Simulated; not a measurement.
# WSiH₂ (triplet): trial inputs and their diagnosis

4 inputs are run for WSiH₂ (triplet) as typed; the log has to tell whether the result can be used and what must change.

Program: an electronic-structure code, Gaussian basis. Level of theory: the settings change from run to run. These are calculated values, not measurements.

19 further runs of the same task are left out: 4 for a known fault of the program, 10 that didn't finish, 5 set aside as unsound or not needed. Runs told in other sessions of the task aren't counted.

## 1. What is computed

The geometry is a PBE0/def2-TZVP stationary point (not a proven minimum) of the parent state, kept for this charge and spin. No spin-orbit coupling is included. Elements past krypton take def2 core potentials.

4 atoms, charge 0, spin multiplicity 3.

Atoms are counted from 1 here; the program's logs count them from 0.

Bond lengths: W1–Si2 2.235 Å, Si2–H3 1.502 Å, Si2–H4 1.505 Å. Angles: W1–Si2–H3 131.6°, W1–Si2–H4 124.1°, H3–Si2–H4 104.3°.

## 2. Attempt 1

in.yaml

```yaml
crystal:
  periodic: [false, false, false]
  atoms:
    - {symbol: W, position_ang: [0.000000, -0.000119, 0.323103]}
    - {symbol: Si, position_ang: [0.000000, 0.004683, -1.911682]}
    - {symbol: H, position_ang: [0.000000, 1.130796, -2.905601]}
    - {symbol: H, position_ang: [0.000000, -1.239526, -2.758111]}
basis:
  gaussian: {orbitals: def2-SVP, fitting: {mean_field: def2-universal-jkfit}}
magnetization: {spin_polarized: true, initial_magnetization: 6}
correlation: {method: bccd, electrons: outside_noble_gas}
accuracy: high
scf: {lower_state_search: off}
```

Command:

```console
$ dft run in.yaml --threads 1 --pin off --events-out ev --progress --plain --max-ram 2393MiB
```

Output, shortened:

```text
Functional definition: HF
  name "HF"
  cite "Fock, Z. Phys. 61, 126 (1930) doi:10.1007/BF01340294"
  parent pbe
[...]
391 factors; integrals over basis functions are off by at most 3.6e-1 eV
[...]
mean field -9694.69196670 eV, -356.2733584779 hartree, gradient 9.1e-8 eV, S^2 12.020922; 0 other end points of the search recorded, 0 dependent functions left out
9 core orbitals not correlated: weight in the atoms' cores, before any rotation towards them, 0.998 or more for the frozen orbitals, at most 0.001 for the correlated occupied ones
reference -9694.69196670 eV, -356.2733584779 hartree; 9, 3 occupied and 42, 48 virtual orbitals, 391 factors
second order -4.54009894 eV of doubles, -0.00000000 eV of singles
cycle   1  -5.09953122 eV  change   -5.6e-1 eV  update   7.3e-2
[...]
cycle  27  -5.32009220 eV  change   1.2e-10 eV  update  8.7e-10
Total energy: -9700.01205889 eV, -356.4688682601 hartree
Checks for a lower state left out: stability, starts, cluster_reference, orbital_swaps, neighbouring_geometries, increment
```

Run time: 2.3 s. Hardware: 1 thread of Arm Neoverse V1, shared host.

What is wrong: The run converged, which proves nothing about the input. Far too many unpaired electrons are asked for. Its energy belongs to the state of multiplicity 7, not to the triplet that was meant. Fix: set initial_magnetization to that of the wanted state.

## 3. Attempt 2

in.yaml

```yaml
crystal:
  periodic: [false, false, false]
  atoms:
    - {symbol: W, position_ang: [0.000000, -0.000119, 0.323103]}
    - {symbol: Si, position_ang: [0.000000, 0.004683, -1.911682]}
    - {symbol: H, position_ang: [0.000000, 1.130796, -2.905601]}
    - {symbol: H, position_ang: [0.000000, -1.239526, -2.758111]}
basis:
  gaussian: {orbitals: def2-SVP}
magnetization: {spin_polarized: false, initial_magnetization: 2}
correlation: {method: caspt2, electrons: outside_noble_gas}
scf: {lower_state_search: off}
output: {forces: true}
```

Launched as before.

Output:

```text
Error: YAML parse error: error: line 11 column 23: unknown variant `caspt2`, expected one of mp2, rpa, ccsd, ccsd_t, bccd, bccd_t, ccsdt, ccsdt_q, ccsdt_q_b, ccsdtq, fci, sc_nevpt2, fic_nevpt4_sd, fic_mrcisd_q, fic_mrcisd_q_relaxed
  --> <input>:11:23
   |
 9 |   gaussian: {orbitals: def2-SVP}
10 | magnetization: {spin_polarized: false, initial_magnetization: 2}
11 | correlation: {method: caspt2, electrons: outside_noble_gas}
   |                       ^ unknown variant `caspt2`, expected one of mp2, rpa, ccsd, ccsd_t, bccd, bccd_t, ccsdt, ccsdt_q, ccsdt_q_b, ccsdtq, fci, sc_nevpt2, fic_nevpt4_sd, fic_mrcisd_q, fic_mrcisd_q_relaxed
12 | scf: {lower_state_search: off}
13 | output: {forces: true}
   |
```

Wall time 0.03 s (1 thread of Arm Neoverse V1, shared host).

**Diagnosis.** The run was refused. The method's name isn't one that the program knows. Fix: name one from the list in the message.

## 4. Attempt 3

in.yaml

```yaml
crystal:
  periodic: [false, false, false]
  atoms:
    - {symbol: W, position_ang: [0.000000, -0.000119, 0.323103]}
    - {symbol: Si, position_ang: [0.000000, 0.004683, -1.911682]}
    - {symbol: H, position_ang: [0.000000, 1.130796, -2.905601]}
    - {symbol: H, position_ang: [0.000000, -1.239526, -2.758111]}
basis:
  gaussian: {orbitals: def2-SVP}
magnetization: {spin_polarized: false, initial_magnetization: 2}
hamiltonian: {xc: {name: r2SCAN}}
correlation: {method: ccsd_t, electrons: outside_noble_gas, diis_vectors: 2}
symmetry: c1
output: {forces: true}
```

The command is unchanged.

Output:

```text
Error: YAML parse error: error: line 13 column 1: unknown field `symmetry`, expected one of crystal, accuracy, basis, kpoints, hamiltonian, magnetization, projection, total_charge, correlation, batch, efield, external_charges, scf, relax, neb, saddle, md, ramp, phonons, dielectric, real_time, elastic, magnetic_configurations, gw, evaluate, workflow, output, checkpoint, execution
  --> <input>:13:1
   |
11 | hamiltonian: {xc: {name: r2SCAN}}
12 | correlation: {method: ccsd_t, electrons: outside_noble_gas, diis_…
13 | symmetry: c1
   | ^ unknown field `symmetry`, expected one of crystal, accuracy, basis, kpoints, hamiltonian, magnetization, projection, total_charge, correlation, batch, efield, external_charges, scf, relax, neb, saddle, md, ramp, phonons, dielectric, real_time, elastic, magnetic_configurations, gw, evaluate, workflow, output, checkpoint, execution
14 | output: {forces: true}
   |
```

It took 0.03 s on 1 thread of Arm Neoverse V1, shared host.

Diagnosis: The run was refused. The input holds a key that the program doesn't read here. To mend it, remove it or spell it as the reference does.

## 5. Attempt 4

in.yaml

```yaml
crystal:
  periodic: [false, false, false]
  atoms:
    - {symbol: W, position_ang: [0.000000, -0.000119, 0.323103]}
    - {symbol: Si, position_ang: [0.000000, 0.004683, -1.911682]}
    - {symbol: H, position_ang: [0.000000, 1.130796, -2.905601]}
    - {symbol: H, position_ang: [0.000000, -1.239526, -2.758111]}
basis:
  gaussian: {orbitals: def2-SVP}
correlation: {method: fic_mrcisd_q, electrons: outside_noble_gas, active_space: {window: {electrons: 4, orbitals: 4}}}
magnetization: {spin_polarized: true, initial_magnetization: 2}
```

Launched as before.

Output:

```text
Error: invalid value for `correlation.active_space`: it starts from restricted Hartree–Fock orbitals; set hamiltonian.xc: hf without magnetization.spin_polarized
```

Run time: 0.03 s. Hardware: 1 thread of Arm Neoverse V1, shared host.

**Diagnosis.** The run was refused. An active space is asked on unrestricted orbitals. Cure: drop spin_polarized: true.

## 6. How the runs ended

```
attempt                   level      ended                                                     cause    time
      1    BCCD on UHF/def2-SVP  converged             far too many unpaired electrons are asked for   2.3 s
      2       'caspt2'/def2-SVP    refused        the method's name isn't one that the program knows  0.03 s
      3        CCSD(T)/def2-SVP    refused  the input holds a key that the program doesn't read here  0.03 s
      4  MRCISD+Q(4,4)/def2-SVP    refused         an active space is asked on unrestricted orbitals  0.03 s
```

1 converged, 3 refused. The input that converges on a wrong geometry or spin is the dangerous one: no error points at it, so geometry and ⟨S²⟩ have to be checked.
